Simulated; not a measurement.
# TaRu: a listed cell, distorted in several ways, part 2 of 2

A set of self-consistent runs on TaRu under further strains and shifts, swapped elements, distortions that keep the symmetry, other functionals, to map its energy surface near the listed cell.

DFT PBE, scalar-relativistic, plane waves, PAW.

## 6. One element swapped, cell strained: Ta → Nb

input.yaml reads:

```yaml
crystal:
  lattice:
    - [1.6576645221, -2.3466278755, 0.0]
    - [1.6576645221, 2.3466278755, 0.0]
    - [0.0, 0.0, 4.1713373821]
  atoms:
    - { symbol: Nb, position: [0.5, 0.5, 0.5] }
    - { symbol: Ru, position: [0.0, 0.0, 0.0] }
basis:
  ecutwfc: 420
kpoints:
  mp_grid: { grid: [16, 16, 10] }
hamiltonian:
  xc: pbe
scf:
  occupations: { method: gaussian, width: 0.1 }
output:
  forces: true
  stress: true
  eigenvalues: true
```

Launch:

```sh
$ dft run input.yaml --threads 1 --pin off --max-ram 1331MiB --backend cpu --events-out ev --progress --plain --runs-dir out
```

Output:

```text
Warning: RAYON_NUM_THREADS=1 ignored (pool sized by the plan → 1); use --threads N
Engine: dft, x86_64-unknown-linux-gnu
Pseudopotentials: kind: paw
Pseudopotential: Nb, paw, valence charge 13, recommended cutoff 420 eV (normal), Nb.paw
Pseudopotential: Ru, paw, valence charge 16, recommended cutoff 420 eV (normal), Ru.paw
Functional definition: PBE
  parameter kappa = 0.804
  parameter beta = 0.06672455060314922
  exchange = pbe_x(kappa = kappa, mu = beta*pi^2/3)
  correlation = pbe_c(beta = beta)
Crystal: 2 atoms, lattice volume = 32.452 Å³
Basis set: ecut = 420 eV, 627 PW (Γ), exchange–correlation on 40×40×60 points (8 copies of the dense FFT grid, shifted against one another)
Bands: 19, of which v1, the nominal top of the filled ones, is band 15 counted from 1 (14 counted from 0)
Symmetry: 8 space group operations
Space group: Cmmm (ITA 65), of the structure as read, at distance tolerance 3.2e-5 Å
k-points: 438 of 2560
Non-local potential: Nb, projectors of the file, l = 0: 3, l = 1: 2, l = 2: 2, l = 3: 1
Non-local potential: Ru, projectors of the file, l = 0: 3, l = 1: 2, l = 2: 2, l = 3: 1
PAW form: soft (Blöchl's): semilocal exchange-correlation on the pseudo side does not see the compensation charge
PAW one-centre angular grid: Nb, 590 points (default); XC on 64 Gauss nodes
PAW one-centre angular grid: Ru, 590 points (default); XC on 64 Gauss nodes
Initial density: superposition of atomic densities (neutral atoms: chi_scale 0, normalization atom), corrected by the library's trained network
Initial wavefunctions: pseudopotential atomic-orbital guess
Functional: x = pbe(κ = 0.804, μ = 0.2195149727645171), c = pbe(β = 0.06672455060314922)
SCF iter   1: F=—  HF=-10431.115915 eV  |F-HF|=—  |Δ(HF+E_count)|=         —  Δρ=6.69e-3  dr2=1.49e-2  ethr=1.77e-3  ⟨swp⟩=4.9  Hψ=33797  notcnv=0
preconditioner: auto → none  [metal: Δε(μ)=0.004 eV  Ē_g=4.929 eV  σ=0.100 eV  W_gap=0.02  n_scr=8 (ndim 8)  ℏωp=23.5 eV  f_vac=0.000  D(μ)=2.61/eV (n_scr^D=32)  sad-step TF]
SCF iter   2: F=—  HF=-10431.115266 eV  |F-HF|=—  |Δ(HF+E_count)|=   6.49e-4  Δρ=4.20e-3  dr2=1.04e-2  ethr=5.13e-5  ⟨swp⟩=2.1  Hψ=13522  notcnv=0
SCF iter   3: F=—  HF=-10431.113986 eV  |F-HF|=—  |Δ(HF+E_count)|=   1.28e-3  Δρ=1.00e-3  dr2=1.94e-4  ethr=3.59e-5  ⟨swp⟩=1.7  Hψ=10189  notcnv=0
SCF iter   4: F=—  HF=-10431.113937 eV  |F-HF|=—  |Δ(HF+E_count)|=   4.91e-5  Δρ=2.75e-4  dr2=2.79e-5  ethr=6.67e-7  ⟨swp⟩=2.5  Hψ=14076  notcnv=0
SCF iter   5: F=—  HF=-10431.113943 eV  |F-HF|=—  |Δ(HF+E_count)|=   6.25e-6  Δρ=6.90e-5  dr2=2.05e-6  ethr=9.60e-8  ⟨swp⟩=1.2  Hψ=8273  notcnv=0
SCF iter   6: F=-10431.113943 eV  HF=-10431.113943 eV  |F-HF|=5.65e-8  |Δ(HF+E_count)|=   9.39e-8  Δρ=1.40e-5  dr2=7.78e-8  ethr=3.45e-10  ⟨swp⟩=3.8  Hψ=32464  notcnv=0
the search or the solves at the SCF's close seem to have found levels that the self-consistency loop had missed (the run counts 2). By its estimate they hold under 1e-12 electrons; where the run keeps them, the occupations were computed again with them
SCF 1 converged in 6 iterations: F = -10431.113943 eV  dr2 = 7.78e-8
SCF converged after 6 iterations
Free energy (F): -10431.113943 eV
Harris-Foulkes:  -10431.113943 eV  (|F-HF|=5.65e-8)
Internal energy: -10431.100940 eV  (E = F + TS)
E sigma→0 (E₀):  -10431.107441 eV
Entropy (-TS):   -0.013003 eV (-6.502 meV/atom)
Fermi energy:    19.884412 eV
--- Per-component energies (eV) ---
  E_band       = -156.064317
  E_kinetic    = 908.661437
  E_local      = -2123.653234  (includes V_loc(G=0)·N_el)
  E_nonlocal   = 462.774947
  E_hartree    = 688.838638
  E_xc         = -365.902379
  E_vxc        = -451.871463  (∫ρ·V_xc dr)
  E_paw        = -6534.272781  (= ΣΔE_a)
  E_vpaw       = -329.660779  (= ΣTr[D̂ρ^β])
  E_aug_tail   = -0.000171  (compensation charges beyond the density's cutoff)
  E_ewald      = -3467.547397
  E_smearing   = -0.013003  (= −TS)
  E_closure    = -0.000000  (closes the sum)
  Σ components = -10431.113943   (vs F -10431.113943, Δ=0.00e0)
--- Forces (eV/Å), atoms counted from 1 ---
  atom   1  Nb     0.00000000    -0.00000000     0.00000000
  atom   2  Ru    -0.00000000     0.00000000     0.00000000
  max |Σ_I F_I| component: 1.03e-29 eV/Å
--- Stress (GPa, compression-positive) ---
       -2.170155       0.000000       0.000000
        0.000000      -5.419868      -0.000000
        0.000000      -0.000000      -1.342413
  P = ⅓ Tr σ = -2.9775 GPa (-29.775 kbar)
--- Band table (eV; the first three rows and the last of 438) ---
  k-point 0: bands = ["-52.7580", "-35.1751", "-22.8455", "-22.6595", "-22.4895", "-11.2851", "-10.7859", "-10.6163", "12.8991", "14.7006", "16.3201", "17.2248", "18.2642", "19.3695", "19.5859", "20.7697", "22.7376", "22.7398", "22.7581"]
  k-point 1: bands = ["-52.7579", "-35.1756", "-22.8428", "-22.6592", "-22.4895", "-11.2931", "-10.7877", "-10.6162", "13.0229", "14.7637", "16.3628", "17.3301", "18.3036", "19.2907", "19.5694", "20.5748", "22.4683", "22.6571", "22.7215"]
  k-point 2: bands = ["-52.7578", "-35.1770", "-22.8357", "-22.6585", "-22.4895", "-11.3142", "-10.7924", "-10.6160", "13.3798", "14.9361", "16.4850", "17.6360", "18.4168", "19.0762", "19.5266", "20.0382", "21.8227", "22.4137", "22.6290"]
  k-point 437: bands = ["-52.7082", "-34.9807", "-22.8461", "-22.8063", "-22.7643", "-11.7090", "-11.2515", "-11.1587", "15.9263", "16.4193", "16.4778", "16.9870", "17.9097", "18.8456", "19.7261", "21.0331", "21.4884", "24.9852", "27.1347"]
```

Wall time 37 s (1 thread of an x86-64 CPU, shared host); peak memory 0.51 GiB.

## 7. Another functional, on a distorted cell: LDA

The change: strain xx, yy, zz, yz, xz, xy = -3.9, -3.9, -3.9, +0.0, +0.0, +0.0 %.

input.yaml reads:

```yaml
crystal:
  lattice:
    - [1.5900082313, -2.2508520801, 0.0]
    - [1.5900082313, 2.2508520801, 0.0]
    - [0.0, 0.0, 4.0010874845]
  atoms:
    - { symbol: Ta, position: [0.5, 0.5, 0.5] }
    - { symbol: Ru, position: [0.0, 0.0, 0.0] }
basis:
  ecutwfc: 420
kpoints:
  mp_grid: { grid: [16, 16, 10] }
hamiltonian:
  xc: lda
scf:
  occupations: { method: gaussian, width: 0.1 }
output:
  forces: true
  stress: true
  eigenvalues: true
  populations: true
```

Launch:

```sh
$ dft run input.yaml --threads 1 --pin off --max-ram 1331MiB --backend cpu --events-out ev --progress --plain --runs-dir out
```

Output:

```text
Warning: RAYON_NUM_THREADS=1 ignored (pool sized by the plan → 1); use --threads N
[... 4 set-up lines as earlier in the session ...]
Functional definition: SPW92
  exchange = slater_x
  correlation = pw_c
Crystal: 2 atoms, lattice volume = 28.639 Å³
Basis set: ecut = 420 eV, 583 PW (Γ)
Bands: 19, of which v1, the nominal top of the filled ones, is band 15 counted from 1 (14 counted from 0)
[... 1 set-up line as earlier in the session ...]
Space group: Cmmm (ITA 65), of the structure as read, at distance tolerance 3.1e-5 Å
k-points: 438 of 2560
[... 3 set-up lines as earlier in the session ...]
PAW frozen core: Ta, regenerated for the run's functional, and the local potential with it (the file was generated under x = pbe(κ = 0.804, μ = 0.2195149727645171), c = pbe(β = 0.06672455060314922))
PAW frozen core: Ru, regenerated for the run's functional, and the local potential with it (the file was generated under x = pbe(κ = 0.804, μ = 0.2195149727645171), c = pbe(β = 0.06672455060314922))
[... 4 set-up lines as earlier in the session ...]
Functional: x = slater, c = lda
SCF iter   1: F=—  HF=-15441.038345 eV  |F-HF|=—  |Δ(HF+E_count)|=         —  Δρ=1.89e-2  dr2=1.89e-1  ethr=1.77e-3  ⟨swp⟩=5.1  Hψ=36828  notcnv=0
preconditioner: auto → none  [metal: Δε(μ)=0.001 eV  Ē_g=6.188 eV  σ=0.100 eV  W_gap=0.01  n_scr=6 (ndim 8)  ℏωp=25.0 eV  f_vac=0.000  D(μ)=2.14/eV (n_scr^D=22)  sad-step TF]
SCF iter   2: F=—  HF=-15441.030872 eV  |F-HF|=—  |Δ(HF+E_count)|=   7.47e-3  Δρ=1.39e-2  dr2=1.20e-1  ethr=6.51e-4  ⟨swp⟩=1.0  Hψ=11829  notcnv=0
SCF iter   3: F=—  HF=-15441.017663 eV  |F-HF|=—  |Δ(HF+E_count)|=   1.32e-2  Δρ=2.83e-3  dr2=2.12e-3  ethr=4.12e-4  ⟨swp⟩=1.2  Hψ=8271  notcnv=0  defer=1
SCF iter   4: F=—  HF=-15441.017248 eV  |F-HF|=—  |Δ(HF+E_count)|=   4.14e-4  Δρ=8.25e-4  dr2=8.25e-5  ethr=7.32e-6  ⟨swp⟩=2.1  Hψ=13528  notcnv=0  defer=1
SCF iter   5: F=—  HF=-15441.017225 eV  |F-HF|=—  |Δ(HF+E_count)|=   2.32e-5  Δρ=8.04e-5  dr2=9.45e-7  ethr=2.85e-7  ⟨swp⟩=2.2  Hψ=13925  notcnv=0  defer=7
SCF iter   6: F=—  HF=-15441.017225 eV  |F-HF|=—  |Δ(HF+E_count)|=   1.34e-7  Δρ=2.58e-5  dr2=1.50e-7  ethr=3.45e-10  ⟨swp⟩=7.1  Hψ=39559  notcnv=0
SCF iter   7: F=-15441.017225 eV  HF=-15441.017225 eV  |F-HF|=2.71e-10  |Δ(HF+E_count)|=   4.84e-8  Δρ=4.75e-6  dr2=2.15e-9  ethr=3.45e-10  ⟨swp⟩=4.2  Hψ=28870  notcnv=0
SCF 1 converged in 7 iterations: F = -15441.017225 eV  dr2 = 2.15e-9
SCF converged after 7 iterations
Free energy (F): -15441.017225 eV
Harris-Foulkes:  -15441.017225 eV  (|F-HF|=2.71e-10)
Internal energy: -15441.006892 eV  (E = F + TS)
E sigma→0 (E₀):  -15441.012059 eV
Entropy (-TS):   -0.010333 eV (-5.166 meV/atom)
Fermi energy:    23.264028 eV
--- Per-component energies (eV) ---
  E_band       = -111.054293
  E_kinetic    = 889.869101
  E_local      = -1792.982498  (includes V_loc(G=0)·N_el)
  E_nonlocal   = 371.523453
  E_hartree    = 606.224510
  E_xc         = -409.543341
  E_vxc        = -447.054307  (∫ρ·V_xc dr)
  E_paw        = -11491.833959  (= ΣΔE_a)
  E_vpaw       = -344.858769  (= ΣTr[D̂ρ^β])
  E_aug_tail   = -0.000066  (compensation charges beyond the density's cutoff)
  E_ewald      = -3615.094680
  E_core_change = 0.830588  (= ΣΔE_core)
  E_smearing   = -0.010333  (= −TS)
  E_closure    = -0.000000  (closes the sum)
  Σ components = -15441.017225   (vs F -15441.017225, Δ=0.00e0)
--- Forces (eV/Å), atoms counted from 1 ---
  atom   1  Ta     0.00000000     0.00000000     0.00000000
  atom   2  Ru     0.00000000     0.00000000     0.00000000
  max |Σ_I F_I| component: 6.71e-30 eV/Å
--- Stress (GPa, compression-positive) ---
       20.975891       0.000000       0.000000
        0.000000      14.152354       0.000000
        0.000000       0.000000      23.419198
  P = ⅓ Tr σ = 19.5158 GPa (195.158 kbar)
--- Band table (eV; the first three rows and the last of 438) ---
  k-point 0: bands = ["-49.4265", "-44.3790", "-19.6973", "-19.3510", "-19.1096", "-11.0278", "-10.4527", "-10.2266", "14.5033", "16.8944", "18.9119", "20.1128", "21.3310", "22.7774", "22.8470", "24.4030", "26.3135", "27.1813", "27.3547"]
  k-point 1: bands = ["-49.4261", "-44.3798", "-19.6913", "-19.3502", "-19.1096", "-11.0430", "-10.4562", "-10.2265", "14.6485", "16.9685", "18.9631", "20.2421", "21.3806", "22.6747", "22.8268", "24.1022", "26.0998", "27.0515", "27.2848"]
  k-point 2: bands = ["-49.4252", "-44.3817", "-19.6758", "-19.3483", "-19.1095", "-11.0826", "-10.4652", "-10.2262", "15.0649", "17.1688", "19.1097", "20.6166", "21.5244", "22.3972", "22.7744", "23.3467", "25.4623", "26.7481", "27.1129"]
  k-point 437: bands = ["-49.3348", "-44.2223", "-19.6700", "-19.5761", "-19.5424", "-11.6517", "-11.0707", "-10.9149", "18.4734", "18.9677", "19.1350", "19.7957", "20.9176", "22.0145", "23.3051", "24.6692", "25.1349", "30.6318", "31.3343"]
--- Löwdin populations: 2 sites ---
  site symbol       q [e]
     0     Ta     12.8246
     1     Ru     16.0102
  spilling = 0.005696 (of n_electrons = 29.000000)
```

Wall time 33 s (1 thread of an x86-64 CPU, shared host); peak memory 0.48 GiB.

Site by site:

```csv
atom,Löwdin electrons
Ta1,12.82
Ru2,16.01
```

The Löwdin counts miss 0.17 of the 29 electrons, which the atomic orbitals do not span, so they are no charges.

## 8. Results

The summary covers parts 1 to 2.

| step | case | energy (meV/atom) | pressure (GPa) | largest force (eV/Å) | gap on the mesh (eV) |
| --- | --- | --- | --- | --- | --- |
| 2 | a distortion of lower symmetry | +0.0 | -21.5 | 0.00 | 0.00 |
| 3 | a distortion that keeps the symmetry | -68.4 | -19.9 | 0.00 | 0.00 |
| 4 | functional and cell changed: r2SCAN | n/a | -15.5 | 0.00 | 0.00 |
| 6 | one element swapped, cell strained: Ta → Nb | n/a | -3.0 | 0.00 | 0.00 |
| 7 | another functional, on a distorted cell: LDA | n/a | 19.5 | 0.00 | 0.00 |

Energies are counted from step 2, with the smearing taken to zero. Other atoms or functionals have another zero of energy (n/a). A gap of 0.00 means none on the mesh at this level.

The distorted cells of the listed formula and level show no gap on the mesh. The runs treat Ta without spin-orbit coupling.
